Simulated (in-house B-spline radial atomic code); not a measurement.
# Bk⁷⁷⁺: excited configurations

Wanted: excitation energies of Bk⁷⁷⁺ as differences of total energies (ΔSCF).

Program: in-house B-spline radial atomic code version 1. Level of theory: Dirac-Hartree-Fock, average of configuration, Fermi nucleus, basis-set limit. These are calculated values, not measurements, unless marked.

### Step 1. What is computed

```
element       : berkelium (Z = 97)
charge        : +77
electrons     : 20
configuration : [Ar] 3d2
Hamiltonian   : Dirac-Coulomb
nucleus       : Fermi, rms radius 5.815 fm
```

The outer shells:

[Ar] 3d2
```
[Ar] core
3d [↑ ][↑ ][  ][  ][  ]
```

The boxes draw the filling by Hund's rule, which heavy ions in jj coupling don't follow; these runs average over all states of the configuration.

The run's settings:

```ini
Z = 97
electrons = 20.0
configuration = [Ar] 3d2
hamiltonian = dirac
method = hf
spin_polarised = False
nucleus = fermi
rms_radius = 5.815319278795736
mass_number = 247
atomic_mass = 247.070305889
speed_of_light = 137.035999084
```

This reference run was done before. Its total energy is -24995.940671 hartree, and its levels are (the highest eight at most):

| orbital | occupation | energy (eV) | <r> (bohr) |
| --- | --- | --- | --- |
| 2s1/2 | 2 | -31936.6 | 0.05165 |
| 2p1/2 | 2 | -31102.0 | 0.04151 |
| 2p3/2 | 4 | -26031.3 | 0.05215 |
| 3s1/2 | 2 | -12364.5 | 0.1295 |
| 3p1/2 | 2 | -12019.0 | 0.1207 |
| 3p3/2 | 4 | -10685.8 | 0.1372 |
| 3d3/2 | 0.8 | -10291.9 | 0.1166 |
| 3d5/2 | 1.2 | -10018.9 | 0.1215 |

### Step 2. Run with [Ar] 3d1 7f1

The settings differ from step 1 so:

```diff
@@ -2,3 +2,3 @@
 electrons = 20.0
-configuration = [Ar] 3d2
+configuration = [Ar] 3d1 7f1
 hamiltonian = dirac
```

Main fields of the result record, rounded:

```text
{
  "status": "converged",
  "scf [iteration, energy, orbital gradient]": [
    [1, -24620.5270656, 17.5],
    [2, -24686.9803189, 0.529],
    [3, -24687.0752162, 0.254],
    [4, -24687.0969218, 0.122],
    [5, -24687.1033528, 0.00488],
    [6, -24687.1033649, 1.38e-05],
    [7, -24687.1033649, 2.31e-07]
  ],
  "energy [hartree]": {"total": -24687.1033649, "kinetic": 32707.6853686, "nuclear": -59469.6025372, "coulomb": 2333.11974884, "exact_exchange": -258.305945145},
  "breit [hartree]": {"gaunt": 42.74656, "retardation": -4.014166, "frequency_dependence": -1.240901},
  "qed [hartree]": {"self_energy": 42.33728, "uehling": -11.54134, "wichmann_kroll": 0.650683},
  "recoil [hartree]": 0.03587552,
  "total_with_corrections [hartree]": -24618.1293774,
  "orbitals [hartree, bohr; first row names the columns]": [
    ["name", "occ", "eps", "<r>"],
    ["1s1/2", 2.0, -5124.2697, 0.0126],
    ["2s1/2", 2.0, -1181.0214, 0.051615],
    ["2p1/2", 2.0, -1150.487, 0.041483],
    ["2p3/2", 4.0, -963.94727, 0.052099],
    ["3s1/2", 2.0, -459.57282, 0.12906],
    ["3p1/2", 2.0, -447.03525, 0.12022],
    ["3p3/2", 4.0, -397.64193, 0.13661],
    ["3d3/2", 0.4, -383.96029, 0.11603],
    ["3d5/2", 0.6, -373.80898, 0.12081],
    ["7f5/2", 0.42857, -63.459908, 0.84323],
    ["7f7/2", 0.57143, -63.164381, 0.84774]
  ],
  "sum_r [bohr^k]": {"-1": 613.312, "1": 2.429486, "2": 1.008964},
  "energy_minus_base [hartree]": 308.837306,
  "energy_minus_base_with_corrections [hartree]": 308.523953
}
```

Wall time 0.45 s (1 thread, shared host).

energy_minus_base is the energy less that of the reference run.

### Step 3. [Ar] 3d1 5f1

The settings differ from step 2 so:

```diff
@@ -2,3 +2,3 @@
 electrons = 20.0
-configuration = [Ar] 3d1 7f1
+configuration = [Ar] 3d1 5f1
 hamiltonian = dirac
```

Result record:

```text
{
  "status": "converged",
  "scf [iteration, energy, orbital gradient]": [
    [1, -24681.9800511, 17.5],
    [2, -24748.2937796, 0.528],
    [3, -24748.3900897, 0.254],
    [4, -24748.412098, 0.122],
    [5, -24748.4186102, 0.00489],
    [6, -24748.4186227, 1.43e-05],
    [7, -24748.4186227, 2.17e-07]
  ],
  "energy [hartree]": {"total": -24748.4186227, "kinetic": 32769.720513, "nuclear": -59621.9920245, "coulomb": 2362.40667493, "exact_exchange": -258.553786197},
  "breit [hartree]": {"gaunt": 42.75581, "retardation": -4.016561, "frequency_dependence": -1.240426},
  "qed [hartree]": {"self_energy": 42.3358, "uehling": -11.54102, "wichmann_kroll": 0.6506648},
  "recoil [hartree]": 0.0360075,
  "total_with_corrections [hartree]": -24679.4383542,
  "orbitals [hartree, bohr; first row names the columns]": [
    ["name", "occ", "eps", "<r>"],
    ["1s1/2", 2.0, -5122.6927, 0.0126],
    ["2s1/2", 2.0, -1179.4395, 0.051615],
    ["2p1/2", 2.0, -1148.9049, 0.041484],
    ["2p3/2", 4.0, -962.36652, 0.0521],
    ["3s1/2", 2.0, -458.09777, 0.12909],
    ["3p1/2", 2.0, -445.54628, 0.12026],
    ["3p3/2", 4.0, -396.18753, 0.13666],
    ["3d3/2", 0.4, -382.46601, 0.11607],
    ["3d5/2", 0.6, -372.32282, 0.12086],
    ["5f5/2", 0.42857, -125.06504, 0.38901],
    ["5f7/2", 0.57143, -124.26372, 0.39241]
  ],
  "sum_r [bohr^k]": {"-1": 614.883, "1": 1.975023, "2": 0.3737068},
  "energy_minus_base [hartree]": 247.522048,
  "energy_minus_base_with_corrections [hartree]": 247.214976
}
```

Run time: 0.42 s. Hardware: 1 thread, shared host.

### Step 4. Run with [Ne] 3s2 3p5 3d2 6g1

The settings differ from step 3 so:

```diff
@@ -2,3 +2,3 @@
 electrons = 20.0
-configuration = [Ar] 3d1 5f1
+configuration = [Ne] 3s2 3p5 3d2 6g1
 hamiltonian = dirac
```

Result record:

```text
{
  "status": "converged",
  "scf [iteration, energy, orbital gradient]": [
    [1, -24603.1656984, 20.7],
    [2, -24671.9648345, 0.777],
    [3, -24672.0933815, 0.37],
    [4, -24672.1224118, 0.176],
    [5, -24672.1308589, 0.00863],
    [6, -24672.1308799, 1.43e-05],
    [7, -24672.1308799, 1.42e-07]
  ],
  "energy [hartree]": {"total": -24672.1308799, "kinetic": 32628.9382607, "nuclear": -59391.3440464, "coulomb": 2341.72580161, "exact_exchange": -251.450895789},
  "breit [hartree]": {"gaunt": 42.27721, "retardation": -3.9643, "frequency_dependence": -1.205332},
  "qed [hartree]": {"self_energy": 42.2265, "uehling": -11.52756, "wichmann_kroll": 0.6496844},
  "recoil [hartree]": 0.03585366,
  "total_with_corrections [hartree]": -24603.6388219,
  "orbitals [hartree, bohr; first row names the columns]": [
    ["name", "occ", "eps", "<r>"],
    ["1s1/2", 2.0, -5124.5274, 0.012598],
    ["2s1/2", 2.0, -1180.0525, 0.051606],
    ["2p1/2", 2.0, -1149.6336, 0.041505],
    ["2p3/2", 4.0, -962.94018, 0.052141],
    ["3s1/2", 2.0, -458.26742, 0.12912],
    ["3p1/2", 1.6667, -446.20142, 0.12023],
    ["3p3/2", 3.3333, -396.89505, 0.1366],
    ["3d3/2", 0.8, -382.73199, 0.11611],
    ["3d5/2", 1.2, -372.61544, 0.12089],
    ["6g7/2", 0.44444, -85.289079, 0.55591],
    ["6g9/2", 0.55556, -85.051134, 0.55812]
  ],
  "sum_r [bohr^k]": {"-1": 612.505, "1": 2.129021, "2": 0.5459725},
  "energy_minus_base [hartree]": 323.809791,
  "energy_minus_base_with_corrections [hartree]": 323.014508
}
```

Wall time 0.46 s (1 thread, shared host).

### Step 5. [Ar] 3d1 4f1

The settings differ from step 4 so:

```diff
@@ -2,3 +2,3 @@
 electrons = 20.0
-configuration = [Ne] 3s2 3p5 3d2 6g1
+configuration = [Ar] 3d1 4f1
 hamiltonian = dirac
```

Result record:

```text
{
  "status": "converged",
  "scf [iteration, energy, orbital gradient]": [
    [1, -24752.7318464, 17.5],
    [2, -24818.7675985, 0.527],
    [3, -24818.8707227, 0.253],
    [4, -24818.8941722, 0.122],
    [5, -24818.9010674, 0.00492],
    [6, -24818.901082, 1.99e-05],
    [7, -24818.901082, 1.6e-07]
  ],
  "energy [hartree]": {"total": -24818.901082, "kinetic": 32840.2108652, "nuclear": -59796.1162517, "coulomb": 2396.15636525, "exact_exchange": -259.152060756},
  "breit [hartree]": {"gaunt": 42.77298, "retardation": -4.020686, "frequency_dependence": -1.239685},
  "qed [hartree]": {"self_energy": 42.33297, "uehling": -11.54045, "wichmann_kroll": 0.6506329},
  "recoil [hartree]": 0.03614297,
  "total_with_corrections [hartree]": -24749.9091769,
  "orbitals [hartree, bohr; first row names the columns]": [
    ["name", "occ", "eps", "<r>"],
    ["1s1/2", 2.0, -5120.887, 0.0126],
    ["2s1/2", 2.0, -1177.6172, 0.051615],
    ["2p1/2", 2.0, -1147.0854, 0.041484],
    ["2p3/2", 4.0, -960.54508, 0.052101],
    ["3s1/2", 2.0, -456.41827, 0.12917],
    ["3p1/2", 2.0, -443.84714, 0.12033],
    ["3p3/2", 4.0, -394.55505, 0.13677],
    ["3d3/2", 0.4, -380.76922, 0.11617],
    ["3d5/2", 0.6, -370.63984, 0.12097],
    ["4f5/2", 0.42857, -195.95688, 0.21915],
    ["4f7/2", 0.57143, -194.44799, 0.22206]
  ],
  "sum_r [bohr^k]": {"-1": 616.6781, "1": 1.805734, "2": 0.2545388},
  "energy_minus_base [hartree]": 177.039589,
  "energy_minus_base_with_corrections [hartree]": 176.744153
}
```

Run time: 0.4 s. Hardware: 1 thread, shared host.

### Step 6. Run with [Ar] 3d1 4p1

The settings differ from step 5 so:

```diff
@@ -2,3 +2,3 @@
 electrons = 20.0
-configuration = [Ar] 3d1 4f1
+configuration = [Ar] 3d1 4p1
 hamiltonian = dirac
```

Result record:

```text
{
  "status": "converged",
  "scf [iteration, energy, orbital gradient]": [
    [1, -24776.6637762, 17.4],
    [2, -24842.0259927, 0.615],
    [3, -24842.1643821, 0.292],
    [4, -24842.1954072, 0.138],
    [5, -24842.2043489, 0.007],
    [6, -24842.2043742, 1.76e-05],
    [7, -24842.2043742, 2.21e-07]
  ],
  "energy [hartree]": {"total": -24842.2043742, "kinetic": 32892.6208645, "nuclear": -59868.109086, "coulomb": 2392.85083102, "exact_exchange": -259.566983707},
  "breit [hartree]": {"gaunt": 43.0733, "retardation": -4.069566, "frequency_dependence": -1.255213},
  "qed [hartree]": {"self_energy": 42.37767, "uehling": -11.54514, "wichmann_kroll": 0.6509849},
  "recoil [hartree]": 0.0359118,
  "total_with_corrections [hartree]": -24772.9364295,
  "orbitals [hartree, bohr; first row names the columns]": [
    ["name", "occ", "eps", "<r>"],
    ["1s1/2", 2.0, -5120.3475, 0.0126],
    ["2s1/2", 2.0, -1177.7048, 0.051628],
    ["2p1/2", 2.0, -1147.0697, 0.041495],
    ["2p3/2", 4.0, -960.65904, 0.052115],
    ["3s1/2", 2.0, -456.89058, 0.12916],
    ["3p1/2", 2.0, -444.32404, 0.12032],
    ["3p3/2", 4.0, -395.02572, 0.13675],
    ["3d3/2", 0.4, -381.18295, 0.11617],
    ["3d5/2", 0.6, -371.06257, 0.12095],
    ["4p1/2", 0.33333, -230.84588, 0.24041],
    ["4p3/2", 0.66667, -212.17326, 0.26301]
  ],
  "sum_r [bohr^k]": {"-1": 617.4203, "1": 1.840365, "2": 0.2744579},
  "energy_minus_base [hartree]": 153.736297,
  "energy_minus_base_with_corrections [hartree]": 153.716901
}
```

Run time: 0.32 s. Hardware: 1 thread, shared host.

### Step 7. The excitation energies

| net move | configuration | energy above the reference (eV) | with Breit, QED, recoil (eV) | largest <r> (bohr) |
| --- | --- | --- | --- | --- |
| 3d → 4p | [Ar] 3d1 4p1 | 4183.38 | 4182.85 | 0.263 |
| 3d → 4f | [Ar] 3d1 4f1 | 4817.49 | 4809.45 | 0.222 |
| 3d → 5f | [Ar] 3d1 5f1 | 6735.42 | 6727.06 | 0.392 |
| 3d → 7f | [Ar] 3d1 7f1 | 8403.89 | 8395.36 | 0.848 |
| 3p → 6g | [Ne] 3s2 3p5 3d2 6g1 | 8811.31 | 8789.67 | 0.558 |

Quantum defects of the promoted electron, δ = n − ζ/√(−2ε) with ζ = 78 and ε its orbital energy in hartree:

| promotion | δ |
| --- | --- |
| 3d → 4p | 0.268 |
| 3d → 4f | 0.051 |
| 3d → 5f | 0.059 |
| 3d → 7f | 0.067 |
| 3p → 6g | 0.023 |

What this shows: The lowest of them is 3d → 4p at 4183.38 eV and the highest 3p → 6g at 8811.31 eV. Of those tabulated, the defect is largest for 4p (0.27) and least for 6g (0.02); at this charge much of the defect is relativistic. These are averages over configurations, without correlation, not spectroscopic levels.
